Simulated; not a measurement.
# Ca2MgN2: what changed settings do, part 2 of 2

The task: vary one input for Ca2MgN2 at random, run each variation, and where one fails, undo its changes one group at a time.

DFT PBE, scalar-relativistic, plane waves, PAW for the reference; the trials change it, as their inputs show.

These settings were drawn at random to show what each does; none of the numbers is a converged property of the crystal.

The input of step 2, to which the differences refer:

```yaml
crystal:
  lattice:
    - [3.1055337007, -1.7987363718, 0.0]
    - [3.1055337007, 1.7987363718, 0.0]
    - [-0.0119057446, 0.0, 8.2309665291]
  atoms:
    - { symbol: Ca, position: [0.6662775, 0.6662775, 0.275563] }
    - { symbol: Ca, position: [0.3337225, 0.3337225, 0.724437] }
    - { symbol: Mg, position: [0.0, 0.0, 0.0] }
    - { symbol: "N", position: [0.667786, 0.667786, 0.841647] }
    - { symbol: "N", position: [0.332214, 0.332214, 0.158353] }
basis:
  ecutwfc: 420
kpoints:
  mp_grid: { grid: [6, 6, 2] }
hamiltonian:
  xc: pbe
scf:
  occupations: { method: gaussian, width: 0.1 }
output:
  forces: true
  stress: true
  eigenvalues: true
```

**6. Trial 3, with the occupations set back**

input.yaml

```yaml
crystal:
  lattice:
    - [3.1003491607, -1.7957334674, 0.0]
    - [3.1003491607, 1.7957334674, 0.0]
    - [-0.0118858685, 0.0, 8.217225324]
  atoms:
    - { symbol: Ca, position: [0.6662775, 0.6662775, 0.275563] }
    - { symbol: Ca, position: [0.3337225, 0.3337225, 0.724437] }
    - { symbol: Mg, position: [0.0, 0.0, 0.0] }
    - { symbol: "N", position: [0.667786, 0.667786, 0.841647] }
    - { symbol: "N", position: [0.332214, 0.332214, 0.158353] }
basis:
  ecutwfc: 550
kpoints:
  mp_grid: { grid: [6, 6, 2] }
hamiltonian:
  xc: rpbe
scf:
  occupations: { method: gaussian, width: 0.1 }
  n_extra_bands: 5
  max_iter: 74
output:
  forces: true
  stress: true
  eigenvalues: true
```

Run with:

```sh
dft run input.yaml --threads 1 --pin off --max-ram 1331MiB --backend cpu --events-out ev --progress --plain --runs-dir out
```

The log of the run, cut to the lines that bear on the results:

```text
Warning: RAYON_NUM_THREADS=1 ignored (pool sized by the plan → 1); use --threads N
scf.n_extra_bands = 5 over 20 filled bands (N_el = 40.0): the run solves 25 bands
[...]
Pseudopotentials: kind: paw
Pseudopotential: Ca, paw, valence charge 10, recommended cutoff 420 eV (normal), Ca.paw
Pseudopotential: Mg, paw, valence charge 10, recommended cutoff 420 eV (normal), Mg.paw
Pseudopotential: N, paw, valence charge 5, recommended cutoff 420 eV (normal), N.paw
Functional definition: RPBE
[...]
Crystal: 5 atoms, lattice volume = 91.497 Å³
Basis set: ecut = 550 eV, 2671 PW (Γ), exchange–correlation on 60×60×128 points (8 copies of the dense FFT grid, shifted against one another)
Bands: 25, of which v1, the nominal top of the filled ones, is band 20 counted from 1 (19 counted from 0)
Symmetry: 4 space group operations
Space group: C2/m (ITA 12), of the structure as read, at distance tolerance 4.5e-5 Å
[...]
SCF iter   7: F=-6342.399685 eV  HF=-6342.399685 eV  |F-HF|=2.67e-9  |Δ(HF+E_count)|=   1.72e-7  Δρ=5.42e-6  dr2=4.62e-8  ethr=2.50e-10  ⟨swp⟩=9.2  Hψ=3143  notcnv=0
[...]
SCF converged after 7 iterations
Free energy (F): -6342.399685 eV
[...]
E sigma→0 (E₀):  -6342.391095 eV
Entropy (-TS):   -0.017181 eV (-3.436 meV/atom)
Fermi energy:    6.502994 eV
[...]
--- Forces (eV/Å), atoms counted from 1 ---
  atom   1  Ca    -0.00262964     0.00000000     0.12784523
  atom   2  Ca     0.00262964    -0.00000000    -0.12784523
  atom   3  Mg     0.00000000     0.00000000     0.00000000
  atom   4  N     -0.00481432     0.00000000     0.03651117
  atom   5  N      0.00481432    -0.00000000    -0.03651117
[...]
--- Stress (GPa, compression-positive) ---
        2.296905       0.000000      -0.007131
        0.000000       2.263905       0.000000
       -0.007131       0.000000       2.135510
  P = ⅓ Tr σ = 2.2321 GPa (22.321 kbar)
--- Band table (eV; the first three rows and the last of 26) ---
[... band rows left out ...]
[...]
```

Wall time 2.9 s (1 thread of an x86-64 CPU, shared host); peak memory 0.44 GiB.

The run converges in 7 SCF iterations on 26 irreducible k-points: pressure 2.23 GPa, largest force 0.128 eV/Å, no gap on the mesh. Forces of this functional on these PAW sets can be off by 10 %.

**7. Trial 4**

input.yaml

```yaml
crystal:
  lattice:
    - [3.1055337007, -1.7987363718, 0.0]
    - [3.1055337007, 1.7987363718, 0.0]
    - [-0.0119057446, 0.0, 8.2309665291]
  atoms:
    - { symbol: Ca, position: [0.6662775, 0.6662775, 0.275563] }
    - { symbol: Ca, position: [0.3337225, 0.3337225, 0.724437], spin: -5.0 }
    - { symbol: Mg, position: [0.0, 0.0, 0.0] }
    - { symbol: "N", position: [0.667786, 0.667786, 0.841647] }
    - { symbol: "N", position: [0.3402641461, 0.3402641461, 0.158353] }
basis: {}
kpoints:
  mp_grid: { grid: [2, 2, 1] }
hamiltonian:
  xc: pbe
scf:
  occupations: { method: gaussian, width: 0.1 }
  lower_state_search: "off"
  max_iter: 60
output:
  forces: true
  stress: true
  eigenvalues: true
  populations: true
magnetization:
  spin_polarized: true
```

Run with:

```sh
dft run input.yaml --threads 1 --pin off --max-ram 1331MiB --backend cpu --events-out ev --progress --plain --runs-dir out
```

The log of the run, cut to the lines that bear on the results:

```text
Warning: RAYON_NUM_THREADS=1 ignored (pool sized by the plan → 1); use --threads N
[...]
Pseudopotentials: kind: paw
Pseudopotential: Ca, paw, valence charge 10, recommended cutoff 420 eV (normal), Ca.paw
Pseudopotential: Mg, paw, valence charge 10, recommended cutoff 420 eV (normal), Mg.paw
Pseudopotential: N, paw, valence charge 5, recommended cutoff 420 eV (normal), N.paw
Functional definition: PBE
[...]
Crystal: 5 atoms, lattice volume = 91.957 Å³
Basis set: ecut = 420 eV, 1739 PW (Γ), exchange–correlation on 48×48×120 points (8 copies of the dense FFT grid, shifted against one another)
Bands: 28, of which v1, the nominal top of the filled ones, is band 20 counted from 1 (19 counted from 0)
Symmetry: 2 space group operations
Space group: Cm (ITA 8), of the structure as read, at distance tolerance 4.5e-5 Å
Magnetic group: BNS 8.32 (UNI 39), of the structure as read, at distance tolerance 4.5e-5 Å
[...]
Free energy (F): -6327.781715 eV
[...]
E sigma→0 (E₀):  -6327.771380 eV
Entropy (-TS):   -0.020671 eV (-4.134 meV/atom)
Fermi energy:    6.368366 eV
[...]
--- Forces (eV/Å), atoms counted from 1 ---
  atom   1  Ca     0.29038501     0.00000000    -0.27359460
  atom   2  Ca     0.03145245    -0.00000000     0.29564163
  atom   3  Mg     0.01372998     0.00000000    -0.00723892
  atom   4  N      0.00550182     0.00000000     0.13583595
  atom   5  N     -0.34106891    -0.00000000    -0.15062962
[...]
--- Stress (GPa, compression-positive) ---
       -1.390361       0.000000       0.317882
        0.000000      -2.310869       0.000000
        0.317884       0.000000       0.508945
  P = ⅓ Tr σ = -1.0641 GPa (-10.641 kbar)
--- Band table (eV; the first three rows and the last of 6) ---
[...]
--- Löwdin populations: 5 sites ---
  site symbol       q [e]    m [muB]
     0     Ca      8.4994    -0.0011
     1     Ca      8.4995    -0.0010
     2     Mg      8.6011     0.0109
     3      N      6.6514    -0.2582
     4      N      6.6508    -0.2601
  spilling = 0.027445 (of n_electrons = 40.000000)
```

Wall time 1.8 s (1 thread of an x86-64 CPU, shared host); peak memory 0.37 GiB.

The run converges in 16 SCF iterations on 3 irreducible k-points: energy 58.9 meV per atom above the reference, pressure -1.06 GPa, largest force 0.399 eV/Å, no gap on the mesh, cell moment -0.50 μB. It warns that the starting moments were lost.

**8. The trials side by side**

This closing draws on all 2 parts.

```
trial                                                                               keys drawn  first outcome         set back  last run, energy against the reference (per atom)  its CPU time
    1                               the k-points, the occupations, the search for lower states      converged             none                                           77.7 meV        0.82 s
    2                                                               the grid and accuracy keys      converged             none                                           0.00 meV         2.2 s
    3  the band count, the structure, the wavefunction cutoff, the occupations, the functional  not converged  the occupations                                                n/a         2.9 s
    4  the structure, the wavefunction cutoff, the SCF limits, the k-points, the spin settings      converged             none                                           58.9 meV         1.8 s
```

Of the 4 drawn inputs in this table 3 converged at once. Energies (at zero smearing) are compared only where functional, U, dispersion, potentials, charge, fields and number of atoms are the reference's. These settings were drawn at random to show what each does; none of the numbers is a converged property of the crystal.
